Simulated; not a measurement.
# V3O5: one candidate structure, part 2 of 3

Where does V3O5 go from the start given, structure listed in a database for this formula (Cc, No. 9)?

DFT PBE, scalar-relativistic, plane waves, PAW.

**3. A loose first relaxation**

input.yaml reads:

```yaml
crystal:
  lattice:
    - [5.1957340003, 0.0, 0.0]
    - [-2.5978191444, 5.0893346995, 0.0]
    - [-0.0001426939, -2.6843763569, 6.5826600274]
  atoms:
    - { symbol: V, position: [0.996897, 0.505586, 0.498681], spin: 1.61 }
    - { symbol: V, position: [0.6272, 0.760447, 0.722329], spin: 1.12 }
    - { symbol: V, position: [0.372942, 0.242711, 0.78163], spin: 1.53 }
    - { symbol: V, position: [0.008703, 0.505609, 0.998683], spin: 1.61 }
    - { symbol: V, position: [0.633241, 0.760441, 0.22233], spin: 1.12 }
    - { symbol: V, position: [0.369746, 0.24266, 0.281616], spin: 1.53 }
    - { symbol: O, position: [0.20075, 0.503866, 0.745413] }
    - { symbol: O, position: [0.803119, 0.503866, 0.24542] }
    - { symbol: O, position: [0.025205, 0.873836, 0.662803] }
    - { symbol: O, position: [0.348615, 0.873813, 0.162809] }
    - { symbol: O, position: [0.94483, 0.103392, 0.334469] }
    - { symbol: O, position: [0.658581, 0.103401, 0.834481] }
    - { symbol: O, position: [0.734245, 0.662661, 0.944469] }
    - { symbol: O, position: [0.428386, 0.662655, 0.444486] }
    - { symbol: O, position: [0.27296, 0.347533, 0.060193] }
    - { symbol: O, position: [0.574578, 0.347523, 0.560189] }
basis:
  ecutwfc: 420
kpoints:
  mp_grid: { grid: [4, 4, 4] }
hamiltonian:
  xc: pbe
scf:
  occupations: { method: gaussian, width: 0.1 }
  lower_state_search: "off"
output:
  forces: true
  stress: true
  eigenvalues: true
  populations: true
magnetization:
  spin_polarized: true
relax:
  adjacent_minimum: "off"
  f_tol: 0.04
  max_steps: 70
  cell: { stress_tol: 0.4 }
```

Launch:

```sh
dft run input.yaml --threads 4 --pin off --max-ram 10240MiB --backend cpu --events-out ev --progress --plain --runs-dir out
```

Output:

```text
Warning: RAYON_NUM_THREADS=4 ignored (pool sized by the plan → 4); use --threads N
Engine: dft, aarch64-unknown-linux-gnu
Pseudopotentials: kind: paw
Pseudopotential: V, paw, valence charge 13, recommended cutoff 420 eV (normal), V.paw
Pseudopotential: O, paw, valence charge 6, recommended cutoff 420 eV (normal), O.paw
Functional definition: PBE
  parameter kappa = 0.804
  parameter beta = 0.06672455060314922
  exchange = pbe_x(kappa = kappa, mu = beta*pi^2/3)
  correlation = pbe_c(beta = beta)
Crystal: 16 atoms, lattice volume = 174.064 Å³
Basis set: ecut = 420 eV, 3417 PW (Γ), exchange–correlation on 72×80×96 points (8 copies of the dense FFT grid, shifted against one another)
Bands: 90, of which v1, the nominal top of the filled ones, is band 69 counted from 1 (68 counted from 0)
Symmetry: 1 space group operations
Space group: P1 (ITA 1), of the structure as read, at distance tolerance 5.6e-5 Å
Magnetic group: BNS 1.1 (UNI 1), of the structure as read, at distance tolerance 5.6e-5 Å
k-points: 36 of 64 (time reversal used)
Non-local potential: V, projectors of the file, l = 0: 3, l = 1: 2, l = 2: 3, l = 3: 1
Non-local potential: O, projectors of the file, l = 0: 2, l = 1: 2, l = 2: 1
PAW form: soft (Blöchl's): semilocal exchange-correlation on the pseudo side does not see the compensation charge
PAW one-centre angular grid: V, 590 points (default); XC on 64 Gauss nodes
PAW one-centre angular grid: O, 110 points (default); XC on 64 Gauss nodes
Initial density: superposition of atomic densities (chi_scale 0.1, normalization cell, long waves kept (reshape's long-wave potential 0.02 eV rms))
Starting moments: Σ|m| = 8.52 μB on 6 of 16 sites
Initial wavefunctions: pseudopotential atomic-orbital guess
Functional: x = pbe(κ = 0.804, μ = 0.2195149727645171), c = pbe(β = 0.06672455060314922)
SCF iter   1: F=—  HF=-23161.756171 eV  |F-HF|=—  |Δ(HF+E_count)|=         —  Δρ=7.51e-2 (↑7.51e-2 ↓3.61e-2)  dr2=2.07e1  dr2_m=1.35e0  M=9.776 μB ∫|m|=10.727 μB  β_m=0.30  ethr=3.10e-3  ⟨swp⟩=4.9  Hψ=21193  notcnv=0
preconditioner: auto → Kerker (q_TF=auto, 2.625 Å⁻¹)  [metal: Δε(μ)=0.010 eV  Ē_g=8.452 eV  σ=0.100 eV  W_gap=0.06  n_scr=52 (ndim 8)  ℏωp=26.7 eV  f_vac=0.000  D(μ)=12.39/eV (n_scr^D=130)]
spin=Collinear: Kerker preconditioning applied to the charge; magnetization (m = ρ↑ − ρ↓) channel mixes plain (no charge-response kernel on spin).
SCF iter   2: F=—  HF=-23160.555311 eV  |F-HF|=—  |Δ(HF+E_count)|=    1.20e0  Δρ=6.27e-2 (↑6.27e-2 ↓2.14e-2)  dr2=1.34e1  dr2_m=1.42e0  M=9.659 μB ∫|m|=10.290 μB  β_m=0.30  ethr=3.10e-3  ⟨swp⟩=2.1  Hψ=12028  notcnv=0  defer=819
SCF iter   3: F=—  HF=-23160.798239 eV  |F-HF|=—  |Δ(HF+E_count)|=   2.43e-1  Δρ=6.16e-2 (↑6.16e-2 ↓1.82e-2)  dr2=1.21e1  dr2_m=1.37e0  M=9.997 μB ∫|m|=10.777 μB  β_m=0.30  ethr=3.10e-3  ⟨swp⟩=2.5  Hψ=12094  notcnv=0  defer=623
SCF iter   4: F=—  HF=-23160.487147 eV  |F-HF|=—  |Δ(HF+E_count)|=   3.11e-1  Δρ=2.01e-2 (↑2.01e-2 ↓1.35e-2)  dr2=1.55e0  dr2_m=2.03e-1  M=10.000 μB ∫|m|=10.869 μB  β_m=1.00  ethr=3.10e-3  ⟨swp⟩=3.0  Hψ=10864  notcnv=0  defer=659
SCF iter   5: F=—  HF=-23160.594054 eV  |F-HF|=—  |Δ(HF+E_count)|=   1.07e-1  Δρ=3.26e-2 (↑3.26e-2 ↓5.36e-3)  dr2=3.18e0  dr2_m=3.93e-1  M=10.000 μB ∫|m|=11.007 μB  β_m=0.30  ethr=1.12e-3  ⟨swp⟩=3.2  Hψ=10467  notcnv=0  defer=689
SCF iter   6: F=—  HF=-23160.558523 eV  |F-HF|=—  |Δ(HF+E_count)|=   3.55e-2  Δρ=1.92e-2 (↑1.92e-2 ↓5.37e-3)  dr2=1.27e0  dr2_m=1.11e-1  M=10.000 μB ∫|m|=11.032 μB  β_m=0.30  ethr=1.12e-3  ⟨swp⟩=2.4  Hψ=7764  notcnv=0  defer=722
SCF iter   7: F=—  HF=-23160.613379 eV  |F-HF|=—  |Δ(HF+E_count)|=   5.49e-2  Δρ=2.39e-2 (↑2.39e-2 ↓3.03e-3)  dr2=1.62e0  dr2_m=2.18e-1  M=10.000 μB ∫|m|=11.093 μB  β_m=0.30  ethr=9.20e-4  ⟨swp⟩=2.8  Hψ=8209  notcnv=0  defer=712
SCF iter   8: F=—  HF=-23160.585815 eV  |F-HF|=—  |Δ(HF+E_count)|=   2.76e-2  Δρ=8.04e-3 (↑8.04e-3 ↓2.70e-3)  dr2=2.49e-1  dr2_m=1.89e-2  M=10.000 μB ∫|m|=11.108 μB  β_m=0.30  ethr=9.20e-4  ⟨swp⟩=2.3  Hψ=7111  notcnv=0  defer=710
SCF iter   9: F=—  HF=-23160.599679 eV  |F-HF|=—  |Δ(HF+E_count)|=   1.39e-2  Δρ=9.88e-3 (↑9.88e-3 ↓1.60e-3)  dr2=2.34e-1  dr2_m=4.33e-2  M=10.000 μB ∫|m|=11.102 μB  β_m=0.30  ethr=1.80e-4  ⟨swp⟩=2.4  Hψ=7036  notcnv=0  defer=718
SCF iter  10: F=—  HF=-23160.601925 eV  |F-HF|=—  |Δ(HF+E_count)|=   2.25e-3  Δρ=4.84e-3 (↑4.84e-3 ↓1.00e-3)  dr2=6.71e-2  dr2_m=9.69e-3  M=10.000 μB ∫|m|=11.121 μB  β_m=0.30  ethr=1.69e-4  ⟨swp⟩=1.8  Hψ=6899  notcnv=0  defer=710
SCF iter  11: F=—  HF=-23160.602749 eV  |F-HF|=—  |Δ(HF+E_count)|=   8.23e-4  Δρ=1.23e-3 (↑1.23e-3 ↓7.50e-4)  dr2=2.44e-3  dr2_m=1.14e-3  M=10.000 μB ∫|m|=11.135 μB  β_m=1.00  ethr=4.86e-5  ⟨swp⟩=1.0  Hψ=5939  notcnv=0  defer=710
SCF iter  12: F=—  HF=-23160.604390 eV  |F-HF|=—  |Δ(HF+E_count)|=   1.64e-3  Δρ=9.60e-4 (↑9.60e-4 ↓3.54e-4)  dr2=2.31e-3  dr2_m=3.84e-4  M=10.000 μB ∫|m|=11.157 μB  β_m=0.30  ethr=1.77e-6  ⟨swp⟩=2.1  Hψ=9384  notcnv=0  defer=710
SCF iter  13: F=—  HF=-23160.605189 eV  |F-HF|=—  |Δ(HF+E_count)|=   7.98e-4  Δρ=7.03e-4 (↑7.03e-4 ↓2.94e-4)  dr2=1.11e-3  dr2_m=2.17e-4  M=10.000 μB ∫|m|=11.159 μB  β_m=0.30  ethr=1.67e-6  ⟨swp⟩=1.3  Hψ=5853  notcnv=0  defer=710
SCF iter  14: F=—  HF=-23160.605676 eV  |F-HF|=—  |Δ(HF+E_count)|=   4.88e-4  Δρ=4.50e-4 (↑4.50e-4 ↓2.39e-4)  dr2=4.04e-4  dr2_m=1.02e-4  M=10.000 μB ∫|m|=11.161 μB  β_m=0.30  ethr=8.05e-7  ⟨swp⟩=1.5  Hψ=5996  notcnv=0  defer=710
SCF iter  15: F=—  HF=-23160.606033 eV  |F-HF|=—  |Δ(HF+E_count)|=   3.57e-4  Δρ=4.49e-4 (↑4.49e-4 ↓1.82e-4)  dr2=2.99e-4  dr2_m=1.30e-4  M=10.000 μB ∫|m|=11.162 μB  β_m=0.30  ethr=2.92e-7  ⟨swp⟩=2.5  Hψ=10501  notcnv=0  defer=710
SCF iter  16: F=—  HF=-23160.606181 eV  |F-HF|=—  |Δ(HF+E_count)|=   1.48e-4  Δρ=2.59e-4 (↑2.59e-4 ↓1.53e-4)  dr2=1.74e-4  dr2_m=4.51e-5  M=10.000 μB ∫|m|=11.163 μB  β_m=0.30  ethr=2.16e-7  ⟨swp⟩=1.6  Hψ=6242  notcnv=0  defer=710
Mixer restart at iter 16: flushing history
spin-set hold released at iteration 16 (site moments' squared step at or under half its running peak, from the soft ceiling on): the magnetisation degrees of freedom join the quasi-Newton model from the next iteration; the mixer history was flushed
SCF iter  17: F=—  HF=-23160.606263 eV  |F-HF|=—  |Δ(HF+E_count)|=   8.15e-5  Δρ=4.09e-4 (↑4.09e-4 ↓1.09e-4)  dr2=3.88e-4  dr2_m=8.43e-5  M=10.000 μB ∫|m|=11.164 μB  β_m=0.31  ethr=1.26e-7  ⟨swp⟩=1.6  Hψ=6609  notcnv=0  defer=710
SCF iter  18: F=—  HF=-23160.606300 eV  |F-HF|=—  |Δ(HF+E_count)|=   3.73e-5  Δρ=3.57e-4 (↑3.57e-4 ↓9.90e-5)  dr2=3.85e-4  dr2_m=5.31e-5  M=10.000 μB ∫|m|=11.165 μB  β_m=0.10  ethr=1.26e-7  ⟨swp⟩=2.0  Hψ=7282  notcnv=0  defer=710
SCF iter  19: F=—  HF=-23160.606330 eV  |F-HF|=—  |Δ(HF+E_count)|=   3.01e-5  Δρ=1.52e-4 (↑1.52e-4 ↓6.10e-5)  dr2=1.70e-5  dr2_m=1.51e-5  M=10.000 μB ∫|m|=11.166 μB  β_m=0.18  ethr=1.26e-7  ⟨swp⟩=1.4  Hψ=5925  notcnv=0  defer=710
SCF iter  20: F=—  HF=-23160.606532 eV  |F-HF|=—  |Δ(HF+E_count)|=   2.01e-4  Δρ=1.09e-4 (↑1.09e-4 ↓1.38e-5)  dr2=9.34e-6  dr2_m=4.40e-6  M=10.000 μB ∫|m|=11.168 μB  β_m=0.33  ethr=1.23e-8  ⟨swp⟩=2.2  Hψ=10547  notcnv=0  defer=711
SCF iter  21: F=—  HF=-23160.606535 eV  |F-HF|=—  |Δ(HF+E_count)|=   2.97e-6  Δρ=1.06e-4 (↑1.06e-4 ↓1.25e-5)  dr2=3.08e-5  dr2_m=4.17e-6  M=10.000 μB ∫|m|=11.169 μB  β_m=0.33  ethr=6.76e-9  ⟨swp⟩=2.0  Hψ=9907  notcnv=0  defer=711
SCF iter  22: F=—  HF=-23160.606534 eV  |F-HF|=—  |Δ(HF+E_count)|=   4.97e-7  Δρ=1.99e-5 (↑1.99e-5 ↓8.76e-6)  dr2=6.90e-7  dr2_m=1.06e-7  M=10.000 μB ∫|m|=11.168 μB  β_m=0.57  ethr=6.76e-9  ⟨swp⟩=1.5  Hψ=6060  notcnv=0  defer=711
SCF iter  23: F=—  HF=-23160.606534 eV  |F-HF|=—  |Δ(HF+E_count)|=   1.92e-7  Δρ=1.78e-5 (↑1.78e-5 ↓4.31e-6)  dr2=8.85e-7  dr2_m=1.12e-7  M=10.000 μB ∫|m|=11.168 μB  β_m=0.57  ethr=5.00e-10  ⟨swp⟩=2.4  Hψ=9609  notcnv=0  defer=711
SCF iter  24: F=—  HF=-23160.606534 eV  |F-HF|=—  |Δ(HF+E_count)|=   9.73e-8  Δρ=2.41e-5 (↑2.41e-5 ↓3.75e-6)  dr2=2.00e-6  dr2_m=2.00e-7  M=10.000 μB ∫|m|=11.168 μB  β_m=0.45  ethr=5.00e-10  ⟨swp⟩=2.1  Hψ=7648  notcnv=0  defer=711
SCF iter  25: F=-23160.606534 eV  HF=-23160.606534 eV  |F-HF|=4.92e-8  |Δ(HF+E_count)|=   4.11e-8  Δρ=4.97e-6 (↑4.97e-6 ↓2.35e-6)  dr2=9.83e-8  dr2_m=9.11e-9  M=10.000 μB ∫|m|=11.168 μB  ethr=7.25e-11  ⟨swp⟩=8.0  Hψ=24108  notcnv=0
SCF 1 converged in 25 iterations: F = -23160.606534 eV  dr2 = 9.83e-8
relax step   1: F+E_penalty+E_count = -23160.60653425 eV  Δ(F+E_penalty+E_count) = +0.000e0 eV  max|allowed force component| = 7.145e-1 eV/Å  Δτ_max = 0.0000 Å  P = -9.355 GPa  Ω = 174.064 Å³  (25 SCF iters, dr2 threshold 1.00e-7 eV, accepted)
[... from here on, the SCF cycles and remarks between the steps are left out ...]
relax step   2: F+E_penalty+E_count = -23161.04029969 eV  Δ(F+E_penalty+E_count) = -4.338e-1 eV  max|allowed force component| = 7.050e-1 eV/Å  Δτ_max = 0.0387 Å  P = -3.220 GPa  Ω = 168.072 Å³  energy of the carried Pulay correction = +2.779e-2 eV  (13 SCF iters, dr2 threshold 1.60e-6 eV, accepted)
relax step   3: F+E_penalty+E_count = -23161.22076332 eV  Δ(F+E_penalty+E_count) = -1.805e-1 eV  max|allowed force component| = 8.523e-2 eV/Å  Δτ_max = 0.0707 Å  P = -0.196 GPa  Ω = 165.082 Å³  energy of the carried Pulay correction = +4.203e-2 eV  (15 SCF iters, dr2 threshold 1.60e-6 eV, accepted)
relax step   4: F+E_penalty+E_count = -23161.22354166 eV  Δ(F+E_penalty+E_count) = -2.778e-3 eV  max|allowed force component| = 5.922e-2 eV/Å  Δτ_max = 0.0214 Å  P = +0.015 GPa  Ω = 164.738 Å³  energy of the carried Pulay correction = +4.368e-2 eV  (13 SCF iters, dr2 threshold 4.54e-7 eV, accepted)
relax step   5: F+E_penalty+E_count = -23161.22594516 eV  Δ(F+E_penalty+E_count) = -2.404e-3 eV  max|allowed force component| = 8.391e-3 eV/Å  Δτ_max = 0.0129 Å  P = +0.034 GPa  Ω = 164.882 Å³  energy of the carried Pulay correction = +4.299e-2 eV  (10 SCF iters, dr2 threshold 2.19e-7 eV, accepted)
relax step   6: F+E_penalty+E_count = -23161.19680088 eV  Δ(F+E_penalty+E_count) = +2.914e-2 eV  max|allowed force component| = 7.867e-3 eV/Å  Δτ_max = 0.0000 Å  P = -0.302 GPa  Ω = 164.882 Å³  stress off target by 4.78e-1 GPa  SCF on the basis re-selected at this cell (its energy is not comparable with the rows above)  (10 SCF iters)
relax step   7: F+E_penalty+E_count = -23161.19832840 eV  Δ(F+E_penalty+E_count) = -1.528e-3 eV  max|allowed force component| = 1.054e-2 eV/Å  Δτ_max = 0.0022 Å  P = +0.041 GPa  Ω = 164.641 Å³  energy of the carried Pulay correction = +1.140e-3 eV  (9 SCF iters, dr2 threshold 5.71e-7 eV, accepted)
relax step   8: F+E_penalty+E_count = -23161.19721776 eV  Δ(F+E_penalty+E_count) = +1.111e-3 eV  max|allowed force component| = 1.036e-2 eV/Å  Δτ_max = 0.0000 Å  P = +0.033 GPa  Ω = 164.641 Å³  stress off target by 4.63e-2 GPa  SCF on the basis re-selected at this cell (its energy is not comparable with the rows above)  (7 SCF iters)
basis re-selected at this cell: Δ(F+E_penalty+E_count) = +1.111e-3 eV, ΔP = -0.008 GPa vs the last step (what re-selecting the basis moved, of the pressure what is left beyond the Pulay correction that the steps carried, after the strain that the cell walked since its last selection, with what the two solves' SCF thresholds leave and, on support functions, any second-order correction that the steps lacked; it is no measure of the basis error at this ecutwfc). This SCF's stress stands 4.63e-2 GPa from its target on what of the cell is left free (relax.cell.stress_tol is 4.00e-1 GPa) and its largest allowed force component is 1.04e-2 eV/Å (relax.f_tol is 4.00e-2 eV/Å): within both
SCF converged after 7 iterations
Magnetization: 10.0000 μB (74.0000 up, 64.0000 down)
Absolute magnetization: 10.9230 μB (∫|ρ↑−ρ↓|, with the PAW one-centre terms)
Spin contamination: 0.1088 ħ² per cell (⟨S²⟩ above its minimum at these occupations)
Per-site moments (μB) at R_I (Å): [(1.391253363587956, 0.8227536572290075), (1.211625851763787, 0.7617100179839519), (1.2105163707138564, 0.7614783617898335), (1.3912485242638197, 0.8227554938721076), (1.211631293138408, 0.761709488794932), (1.2105137546508218, 0.7614791511623095), (-0.018727044886599997, 0.8323304958773674), (-0.018728052467780844, 0.8323305303658306), (-0.061137346629741504, 0.7614783617898335), (-0.061136778655962315, 0.7614791511623095), (-0.061092941455865066, 0.761709488794932), (-0.06109280456846799, 0.7617100179839519), (-0.02472830575384083, 0.8173975385415095), (-0.024728028371703348, 0.8173994946028956), (-0.024636383587436778, 0.8174378005407374), (-0.024636424069501617, 0.8174367977796061)]
Free energy (F): -23161.197218 eV
Harris-Foulkes:  -23161.197218 eV  (|F-HF|=4.21e-9)
Internal energy: -23161.153918 eV  (E = F + TS)
E sigma→0 (E₀):  -23161.175568 eV
Entropy (-TS):   -0.043300 eV (-2.706 meV/atom)
Fermi energy:    11.844169 eV
--- Per-component energies (eV) ---
  E_band       = -1253.227763
  E_kinetic    = 3760.358643
  E_local      = -10250.335603  (includes V_loc(G=0)·N_el)
  E_nonlocal   = 202.263634
  E_hartree    = 4248.553264
  E_xc         = -1516.862916
  E_vxc        = -1928.902506  (∫ρ·V_xc dr)
  E_paw        = -8253.333108  (= ΣΔE_a)
  E_vpaw       = -1533.742224  (= ΣTr[D̂ρ^β])
  E_aug_tail   = 0.026279  (compensation charges beyond the density's cutoff)
  E_ewald      = -11351.824111
  E_smearing   = -0.043300  (= −TS)
  E_closure    = -0.000000  (closes the sum)
  Σ components = -23161.197218   (vs F -23161.197218, Δ=0.00e0)
--- Forces (eV/Å), atoms counted from 1 ---
  atom   1  V      0.00089561     0.00677406     0.00271929
  atom   2  V      0.00026859    -0.00726897     0.00014722
  atom   3  V     -0.00497921     0.01028852    -0.00140236
  atom   4  V     -0.00089971     0.00666482     0.00270765
  atom   5  V     -0.00025505    -0.00736448     0.00019077
  atom   6  V      0.00497735     0.01036147    -0.00141292
  atom   7  O      0.00101778    -0.00008185     0.00090144
  atom   8  O     -0.00103660    -0.00008068     0.00089249
  atom   9  O      0.00010350    -0.00214581    -0.00252808
  atom  10  O     -0.00010180    -0.00210979    -0.00250710
  atom  11  O     -0.00467880    -0.00225615     0.00226447
  atom  12  O      0.00468661    -0.00227529     0.00224399
  atom  13  O     -0.00078140    -0.00082410     0.00148189
  atom  14  O      0.00076604    -0.00081893     0.00148143
  atom  15  O     -0.00078601    -0.00442509    -0.00358551
  atom  16  O      0.00080305    -0.00443477    -0.00359276
  max |Σ_I F_I| component: 2.96e-6 eV/Å
--- Stress (GPa, compression-positive) ---
        0.046314      -0.000032       0.000002
       -0.000032       0.037267      -0.005352
        0.000002      -0.005353       0.016845
  P = ⅓ Tr σ = 0.0335 GPa (0.335 kbar)
--- Band table (eV; the first three rows and the last of 72) ---
  k-point 0 ↑: bands = ["-54.0890", "-54.0808", "-54.0629", "-54.0592", "-53.9839", "-53.9824", "-28.1211", "-28.1030", "-28.0249", "-28.0042", "-27.9893", "-27.9450", "-27.9317", "-27.9133", "-27.9110", "-27.8885", "-27.8744", "-27.8645", "-27.8547", "-27.8373", "-27.7996", "-27.7833", "-27.7609", "-27.7440", "-8.6955", "-7.5507", "-7.5111", "-7.3238", "-7.3013", "-7.2459", "-7.1019", "-6.9937", "-6.9451", "-6.8557", "4.1753", "4.4987", "4.7778", "4.8644", "4.9991", "5.1754", "5.2908", "5.3100", "5.3971", "5.4431", "5.5911", "5.6599", "6.1046", "6.1269", "6.1864", "6.2944", "6.5667", "6.9901", "7.1457", "7.2776", "7.3077", "7.3908", "7.4615", "7.4852", "7.7030", "8.3781", "8.6240", "8.7915", "8.8115", "8.8837", "10.9606", "10.9896", "11.0587", "11.0818", "11.3144", "11.4213", "11.4572", "11.6100", "11.7467", "11.8093", "11.9437", "11.9522", "12.0888", "12.1616", "12.2770", "12.5776", "12.8105", "13.0708", "13.5819", "14.0264", "14.1116", "14.2890", "14.3545", "14.4179", "14.4871", "14.7865"]
[... 3 lines left out ...]
--- Relaxed structure (6 steps of the walk, 6 accepted, 2 SCFs on fresh bases) ---
  F+E_penalty+E_count = -23161.19721776 eV   max|allowed force component| = 1.036e-2 eV/Å   (the final SCF, on the basis selected at the relaxed cell)
  cell:  # Å, volume = 164.6411 Å³
    - [4.98001594033083, -2.2089556604642542e-5, 4.4090306548567936e-5]
    - [-2.489983738507115, 5.03842230929004, -0.005879108534803095]
    - [-6.949734427708327e-5, -2.6650923809860427, 6.564761162513453]
  atoms:
    - { symbol: V, position: [0.9999428234078706, 0.4998816410471014, 0.4999596228360265] }
    - { symbol: V, position: [0.6352093657875321, 0.7573896182202464, 0.7187400236460035] }
    - { symbol: V, position: [0.3778202489707171, 0.24253588217825797, 0.7812618665217452] }
    - { symbol: V, position: [-6.044919657399728e-5, 0.499883541424488, 0.9999599384285214] }
    - { symbol: V, position: [0.6221796463546304, 0.7573895196186988, 0.21873937270393973] }
    - { symbol: V, position: [0.36471537075705823, 0.24253608168957663, 0.2812621316671862] }
    - { symbol: O, position: [0.1940568882367417, 0.4999898943118729, 0.7499899573054909] }
    - { symbol: O, position: [0.8059331618163312, 0.4999897855830727, 0.2499899625162122] }
    - { symbol: O, position: [0.042404465289441334, 0.8858250385759199, 0.6630368007769235] }
    - { symbol: O, position: [0.34341978858178535, 0.8858246189274394, 0.1630363196960861] }
    - { symbol: O, position: [0.9576699273357692, 0.11423448025808093, 0.3369682747035923] }
    - { symbol: O, position: [0.6565647545741831, 0.11423525187375927, 0.8369688369606789] }
    - { symbol: O, position: [0.739649396829939, 0.6639664061875838, 0.9449717333878986] }
    - { symbol: O, position: [0.42431682002464133, 0.6639656809837717, 0.44497176674263145] }
    - { symbol: O, position: [0.26050582143816514, 0.33617639866624766, 0.055072160514339975] }
    - { symbol: O, position: [0.5756699697917678, 0.3361761604538808, 0.5550722315927242] }
--- Löwdin populations: 16 sites ---
  site symbol       q [e]    m [muB]
     0      V     11.7466     1.8381
     1      V     11.7306     1.6934
     2      V     11.7305     1.6922
     3      V     11.7466     1.8381
     4      V     11.7306     1.6934
     5      V     11.7305     1.6922
     6      O      6.7613    -0.0264
     7      O      6.7613    -0.0264
     8      O      6.6641    -0.0828
     9      O      6.6641    -0.0828
    10      O      6.6640    -0.0828
    11      O      6.6640    -0.0828
    12      O      6.7317    -0.0341
    13      O      6.7317    -0.0341
    14      O      6.7317    -0.0340
    15      O      6.7317    -0.0340
  spilling = 0.003471 (of n_electrons = 138.000000)
```

It took 6.3 min on 4 threads of Arm Neoverse V1, shared host; peak memory 1.2 GiB.

Step by step:

| step | E - E(step 1) (eV/cell) | largest force component (eV/Å) | pressure (GPa) | volume (Å³) |
| --- | --- | --- | --- | --- |
| 1 | 0.0000 | 0.7145 | -9.36 | 174.06 |
| 2 | -0.4338 | 0.7050 | -3.22 | 168.07 |
| 3 | -0.6142 | 0.0852 | -0.20 | 165.08 |
| 4 | -0.6170 | 0.0592 | 0.02 | 164.74 |
| 5 | -0.6194 | 0.0084 | 0.03 | 164.88 |
| 6 | -0.5903 | 0.0079 | -0.30 | 164.88 |
| 7 | -0.5918 | 0.0105 | 0.04 | 164.64 |
| 8 | -0.5907 | 0.0104 | 0.03 | 164.64 |

Step 1 is the start. Steps 6, 8 each repeat the geometry before them on a plane-wave basis chosen anew, so the energy can jump there without any move.

Lengths and angles in the start's conventional setting:

|  | before | after | change |
| --- | --- | --- | --- |
| a (Å) | 10.179 | 10.077 | -1.0 % |
| b (Å) | 5.196 | 4.980 | -4.2 % |
| c (Å) | 7.109 | 7.085 | -0.3 % |
| β (°) | 112.19 | 112.16 | 0.0 % |
| volume (Å³/atom) | 10.88 | 10.29 | -5.4 % |
| shortest distance (Å) | 1.778 | 1.846 | +3.8 % |
| space group (0.01 Å) | Cc | C2/c | changed |

Per atom:

| atom | moment in the atom's sphere (μB) | Löwdin electrons |
| --- | --- | --- |
| V1 | 1.39 | 11.75 |
| V2 | 1.21 | 11.73 |
| V3 | 1.21 | 11.73 |
| V4 | 1.39 | 11.75 |
| V5 | 1.21 | 11.73 |
| V6 | 1.21 | 11.73 |
| O7 | -0.02 | 6.76 |
| O8 | -0.02 | 6.76 |
| O9 | -0.06 | 6.66 |
| O10 | -0.06 | 6.66 |
| O11 | -0.06 | 6.66 |
| O12 | -0.06 | 6.66 |
| O13 | -0.02 | 6.73 |
| O14 | -0.02 | 6.73 |
| O15 | -0.02 | 6.73 |
| O16 | -0.02 | 6.73 |

The Löwdin counts miss 0.48 of the 138 electrons, which the atomic orbitals do not span, so they are no charges.

[end of part 2 of 3]
